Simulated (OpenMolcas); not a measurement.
# Mo⁵⁺ among point charges: CASSCF and CASPT2 levels and susceptibility

Aim: the splitting of the states of Mo⁵⁺ in the field of 6 point charges, its lowest levels with spin-orbit coupling and its magnetic susceptibility.

Program: OpenMolcas 26.06. Level of theory: state-averaged CASSCF and CASPT2, spin-orbit coupling by RASSI with atomic mean-field integrals. These are calculated values, not measurements, unless marked.

## (1) Starting point

| Quantity | Value |
| --- | --- |
| Species | Mo⁵⁺ (molybdenum, Z = 42, 37 electrons) |
| Basis | ANO-RCC-VTZP [7s6p4d2f1g], 68 functions |
| Scalar Hamiltonian | DKH2, point nucleus |
| Inactive shells | 1s 2s 2p 3s 3p 3d 4s 4p |
| Active space | 1 electron in 5 orbitals (4d) |
| Some configurations of this space | 4d |
| Orbitals | optimised for each spin and parity, averaged over all roots |

Outer shells as boxes (Hund's rule):

4d
```
4d [↑ ][  ][  ][  ][  ]
```

The ion sits among 6 point charges of -1.7 e arranged as an octahedron (Oh), 2.18 Å from the ion.

The work runs as a chain of OpenMolcas steps in one folder; each step below is one input file. Labels, J, g values, rates, χT and fits are worked out afterwards by a script from the matrices that RASSI stores. The input lists half of the charges; inversion (Group=XYZ) makes the rest.

## (2) Basis and integrals

Input file a.inp:

```
&GATEWAY
Coord
1

Mo 0.0 0.0 0.0
Basis=ANO-RCC-VTZP
Group=XYZ
NoMove
AngMom=0.0 0.0 0.0
AMFI
XField
3 Angstrom 0
2.180000 0.000000 0.000000 -1.700000
0.000000 2.180000 0.000000 -1.700000
0.000000 0.000000 2.180000 -1.700000
&SEWARD
```

The run is started by

```
> OMP_NUM_THREADS=1 MOLCAS_MEM=1689 MOLCAS_PROJECT=a pymolcas a.inp > a.log
```

The program printed:

```text
Basis set label: MO.ANO-RCC...7S6P4D2F1G.

      Electronic valence basis set:
      ------------------
      Associated Effective Charge  42.000000 au
      Associated Actual Charge     42.000000 au
      Nuclear Model: Point charge

      Shell  nPrim  nBasis  Cartesian Spherical Contaminant
         s      21       7        X
         p      18       6        X
         d      13       4                 X
         f       6       2                 X
         g       4       1                 X
                  Relativistic Douglas-Kroll-Hess integrals:
                    - DKH order of Hamiltonian: 2
                    - DKH order of Properties : 0
                  Atomic mean-field integrals
```

## (3) CASSCF: doublets of even parity, 5 roots

Input file a.inp:

```
&RASSCF
FileOrb=start.orb
Symmetry=1
Spin=2
nActEl=1 0 0
Inactive=9 9
Ras2=5 0
CIRoot=5 5 1
SDav=5
CIMx=300
Iter=120 100
PrWF=0.3
OrbListing=Nothing
MaxOrb=0
>>> COPY $Project.JobIph JOB001
```

start.orb holds the contracted functions of the basis, ordered by shell, or the orbitals of the step before.

The program printed:

```text
Wave function specifications:
      -----------------------------

      Number of closed shell electrons          36
      Number of electrons in active shells       1
      Max number of holes in RAS1 space          0
      Max nr of electrons in RAS3 space          0
      Number of inactive orbitals               18
      Number of active orbitals                  5
      Number of secondary orbitals              45
      Spin quantum number                      0.5
      State symmetry                             1
Orbital specifications:
      -----------------------

      Symmetry species                           1   2
                                                ag  au
      Frozen orbitals                            0   0
      Inactive orbitals                          9   9
      Active orbitals                            5   0
      RAS1 orbitals                              0   0
      RAS2 orbitals                              5   0
      RAS3 orbitals                              0   0
      Secondary orbitals                        22  23
      Deleted orbitals                           0   0
      Number of basis functions                 36  32
      Number of CSFs                             5
      Number of root(s) required                 5
      Iter CI   SX   CI       RASSCF       Energy    max ROT     max BLB   max BLB  Level Ln srch  Step   QN
          iter iter root      energy       change     param      element    value   shift minimum  type update
 Nr of preliminary CI iterations:   1
      Total energies have been shifted. Add                -4000.00 au
        1   1    9    0   -52.64449615    0.00E+00   3.11E-01*   8  14 2 -4.37E-01*  0.13   0.00    SX    NO
        2   1    9    0   -52.92101877   -2.77E-01*  1.73E-02    7  16 2 -7.44E-02*  0.18   0.00    SX    NO
        3   1    8    0   -52.92642717   -5.41E-03* -3.70E-03    3  17 1 -1.31E-02*  0.17   0.00    SX    NO
        4   1    7    0   -52.92660582   -1.79E-04* -5.40E-04    9  17 1 -3.00E-03*  0.17   0.00    SX    NO
        5   1    6    0   -52.92661364   -7.82E-06*  1.05E-04    8  14 1  5.96E-04*  0.17   0.84    QN   YES
        6   1    5    0   -52.92661403   -3.88E-07* -7.48E-06    9  12 2  4.12E-05   0.17   1.03    QN   YES
        7   1    4    0   -52.92661403   -1.59E-09  -9.78E-07    9  12 2  4.22E-06   0.17   1.10    QN   YES
      Convergence after  7 iterations
        8   1    4    0   -52.92661403   -2.59E-11  -9.78E-07    9  22 2  9.98E-08   0.17   1.10    QN   YES
      Natural orbitals and occupation numbers for root  1
      sym 1:  -0.000000   1.000000  -0.000000   0.000000   0.000000
      Natural orbitals and occupation numbers for root  2
      sym 1:  -0.000000   0.000000   0.000000   1.000000   0.000000
      Natural orbitals and occupation numbers for root  3
      sym 1:   1.000000   0.000000   0.000000   0.000000   0.000000
::    RASSCF root number  1 Total energy:  -4052.93621562
::    RASSCF root number  2 Total energy:  -4052.93621562
::    RASSCF root number  3 Total energy:  -4052.93621562
::    RASSCF root number  4 Total energy:  -4052.91221164
::    RASSCF root number  5 Total energy:  -4052.91221164
```

## (4) State interaction with spin-orbit coupling

Input file a.inp:

```
&RASSI
NrOfJobIphs=1 5
1 2 3 4 5
IphNames
JOB001
EJob
SpinOrbit
DIPRint=1.0
SOCoupling=1000.0
Subsets=2
Property=9
'ANGMOM' 1 'ANGMOM' 2 'ANGMOM' 3 'MLTPL  1' 1 'MLTPL  1' 2 'MLTPL  1' 3
'AMFI' 1 'AMFI' 2 'AMFI' 3
SOProperty=3
'ANGMOM' 1 'ANGMOM' 2 'ANGMOM' 3
```

The run is started by

```
> OMP_NUM_THREADS=1 MOLCAS_MEM=1689 MOLCAS_PROJECT=a pymolcas a.inp > a.log
```

The program printed:

```text
SPIN-FREE ENERGIES:
  (Shifted by EMIN (a.u.) =      -4052.9362156163)

 SF State       Relative EMIN(au)   Rel lowest level(eV)    D:o, cm**(-1)      L_eff

     1             0.0000000000        0.0000000000              0.0000         2.0
     2             0.0000000000        0.0000000000              0.0000         2.0
     3             0.0000000000        0.0000000000              0.0000         2.0
     4             0.0240039731        0.6531813844           5268.2632         2.0
     5             0.0240039731        0.6531813844           5268.2632         2.0
     Dipole printing threshold changed to   1.00000000E+00
Eigenvalues of complex Hamiltonian:
   -----------------------------------
  (Shifted by EMIN (a.u.) =      -4052.9362156163)

 SO State       Relative EMIN(au)   Rel lowest level(eV)    D:o, cm**(-1)     J-value

     1            -0.0033372765        0.0000000000              0.0000         1.0
     2            -0.0033372765        0.0000000000              0.0000         1.0
     3            -0.0033372765        0.0000000000              0.0000         1.7
     4            -0.0033372765        0.0000000000              0.0000         1.7
     5             0.0044346828        0.2114857880           1705.7479         2.0
     6             0.0044346828        0.2114857880           1705.7479         2.0
     7             0.0251239083        0.7744682933           6246.5080         1.2
     8             0.0251239083        0.7744682933           6246.5080         1.2
     9             0.0251239083        0.7744682933           6246.5080         2.3
    10             0.0251239083        0.7744682933           6246.5080         2.3
Weights of the five most important spin-orbit-free states for each spin-orbit state.

 SO State  Total energy (au)           Spin-free states, spin, and weights
 -------------------------------------------------------------------------------------------------------
    1        -0.003337       3 0.5  0.6404    2 0.5  0.1601    1 0.5  0.1601    5 0.5  0.0393    4 0.5  0.0000
    2        -0.003337       3 0.5  0.6404    2 0.5  0.1601    1 0.5  0.1601    5 0.5  0.0393    4 0.5  0.0000
    3        -0.003337       1 0.5  0.4803    2 0.5  0.4803    4 0.5  0.0393    3 0.5  0.0000    5 0.5  0.0000
    4        -0.003337       1 0.5  0.4803    2 0.5  0.4803    4 0.5  0.0393    3 0.5  0.0000    5 0.5  0.0000
    5         0.004435       1 0.5  0.3333    3 0.5  0.3333    2 0.5  0.3333    5 0.5  0.0000    4 0.5  0.0000
    6         0.004435       1 0.5  0.3333    3 0.5  0.3333    2 0.5  0.3333    5 0.5  0.0000    4 0.5  0.0000
    7         0.025124       5 0.5  0.9607    3 0.5  0.0262    2 0.5  0.0066    1 0.5  0.0066    4 0.5  0.0000
    8         0.025124       5 0.5  0.9607    3 0.5  0.0262    2 0.5  0.0066    1 0.5  0.0066    4 0.5  0.0000
    9         0.025124       4 0.5  0.9607    1 0.5  0.0197    2 0.5  0.0197    3 0.5  0.0000    5 0.5  0.0000
   10         0.025124       4 0.5  0.9607    1 0.5  0.0197    2 0.5  0.0197    3 0.5  0.0000    5 0.5  0.0000
 -------------------------------------------------------------------------------------------------------
```

These steps: 1.5 s of run time, 1 thread of Arm Neoverse V2, shared host.

States without spin-orbit coupling:

```csv
state,degeneracy,E (cm-1),free-ion L (%)
2T2,3,0,D (100)
2E,2,5268,D (100)
```

With spin-orbit coupling:

```csv
E (cm-1),Degeneracy,Label,2S+1,g
0.0,4,Γ8,2,
1706,2,Γ7,2,2.00 2.00 2.00
6247,4,Γ8,2,
```

Principal g values are given for doublets only; a zero marks a field direction without first-order Zeeman splitting.

Powder χT (cm³ K/mol): 0.07 at 2 K, 0.07 at 5 K, 0.07 at 10 K, 0.07 at 20 K, 0.08 at 50 K, 0.09 at 100 K, 0.11 at 150 K, 0.12 at 200 K, 0.14 at 250 K, 0.15 at 300 K.

A ligand-field fit to the states below 45000 cm-1 gives 10Dq = 5268 cm-1, the gap between the two states.

Orbitals of the lowest block (energies include the constant potential of the surroundings):

```csv
shell,space,energy (hartree),mean occupation,⟨r²⟩ (bohr²)
1s,inactive,-738.6942,2.000,0.00163
2s,inactive,-107.1452,2.000,0.0277
2p,inactive,-95.5985,6.000,0.0219
3s,inactive,-19.4275,2.000,0.208
3p,inactive,-15.5287,6.000,0.213
3d,inactive,-9.1640,10.000,0.205
4s,inactive,-2.7771,2.000,1.32
4p,inactive,-1.5614,6.000,1.58
4d,RAS2,,1.000,2.49
```

## (5) CASPT2: IPEA 0.25, imaginary shift 0.1 (closed shells correlated: 4s 4p)

Input file a.inp:

```
>>> COPY JOB001 $Project.JobIph
&CASPT2
Multistate=5 1 2 3 4 5
NoMult
Frozen=8 6
IPEA=0.25
Imaginary=0.1
MaxIter=60
WThr=0.0 0.3 0.05
PrWF=0.5
NoMix
```

The program printed:

```text
Orbital specifications:
      -----------------------

      Symmetry species                           1   2
                                                ag  au
      Frozen orbitals                            8   6
      Inactive orbitals                          1   3
      Active orbitals                            5   0
      Secondary orbitals                        22  23
      Deleted orbitals                           0   0
      Number of basis functions                 36  32
Type of calculation                        SS-CASPT2
      Fock operator                              state-specific
      IPEA shift                                 0.25
      Real shift                                 0.00
      Imaginary shift                            0.10
      The input orbitals will be transformed to quasi-canonical
Reference energy:       -4052.9362156163
      E2 (Non-variational):      -0.2370278387
      Shift correction:          -0.0000820875
      E2 (Variational):          -0.2371099262
      Total energy:           -4053.1733255426
      Residual norm:              0.0000002344
      Reference weight:           0.96016
      Contributions to the CASPT2 correlation energy
      Active & Virtual Only:          0.0000000000
      One Inactive Excited:          -0.0524213772
      Two Inactive Excited:          -0.1846064615
Reference energy:       -4052.9362156163
      E2 (Non-variational):      -0.2376254203
      Shift correction:          -0.0000831271
      E2 (Variational):          -0.2377085475
      Total energy:           -4053.1739241638
      Residual norm:              0.0000002381
      Reference weight:           0.95990
      Contributions to the CASPT2 correlation energy
      Active & Virtual Only:          0.0000000000
      One Inactive Excited:          -0.0530200236
      Two Inactive Excited:          -0.1846053968
::    CASPT2 Root  1     Total energy:  -4053.17332554
::    CASPT2 Root  2     Total energy:  -4053.17392416
::    CASPT2 Root  3     Total energy:  -4053.17372156
::    CASPT2 Root  4     Total energy:  -4053.14928367
::    CASPT2 Root  5     Total energy:  -4053.14922973
```

This run: 0.67 s of run time, 1 thread of Arm Neoverse V2, shared host.

SS-CASPT2: lowest energy less the reference's lowest, -0.2374 hartree; reference weights 0.960.

States without spin-orbit coupling:

```csv
state,degeneracy,E (cm-1),free-ion L (%)
2T2,3,0,D (100)
2E,2,5355,D (100)
```

With spin-orbit coupling:

```tsv
E (cm-1)	Degeneracy	Label	2S+1	g
0	4	Γ8	2	
1700	2	Γ7	2	2.00 2.00 2.00
6330	4	Γ8	2
```

Powder χT (cm³ K/mol): 0.07 at 2 K, 0.07 at 5 K, 0.07 at 10 K, 0.07 at 20 K, 0.08 at 50 K, 0.09 at 100 K, 0.11 at 150 K, 0.12 at 200 K, 0.13 at 250 K, 0.15 at 300 K.

A ligand-field fit to the states below 45000 cm-1 gives 10Dq = 5355 cm-1, the gap between the two states.

## (6) The methods side by side

A. CASSCF
B. SS-CASPT2, IPEA 0.25, imaginary shift 0.1 (closed shells correlated: 4s 4p)

```csv
method,ground state,first state of that spin (cm-1),first gap with spin-orbit (cm-1),χT at 300 K
A,2T2,2E 5268,1705.7,0.15
B,2T2,2E 5355,1702.4,0.15
```

## (7) Outcome

| quantity | value |
| --- | --- |
| method | SS-CASPT2, IPEA 0.25, imaginary shift 0.1 (closed shells correlated: 4s 4p) |
| spin-free ground state | 2T2, 3-fold in its orbital part |
| first state of the same spin within the active space | 2E at 5360 cm⁻¹ |
| lowest level | 4-fold Γ8 |
| next level | 1702.4 cm⁻¹ |
| χT at 300 K | 0.15 cm³ K/mol |
| effective moment at 300 K | 1.09 μB |

Cost by method:

```csv
method,time of its own steps,time with the reference
A. CASSCF,1.5 s,1.5 s
"B. SS-CASPT2, IPEA 0.25, imaginary shift 0.1, +4s 4p",0.67 s,2.2 s
```

Times are of one thread on a shared host.

In words: The spin-free ground state (2T2) comes to 100 % from free-ion D terms and keeps the highest spin of the shell. χT at 300 K is 0.15, against 0.38 cm³ K/mol for the spin alone, so orbital moment lowers it. A ligand-field fit to the states below 45000 cm-1 gives 10Dq = 5355 cm-1, the gap between the two states. CASPT2 does not keep the components of a term degenerate, and the means are used. The field of point charges can differ much from that of real complexes. Point charges carry no covalency, so the field is a model and not that of real ligands.
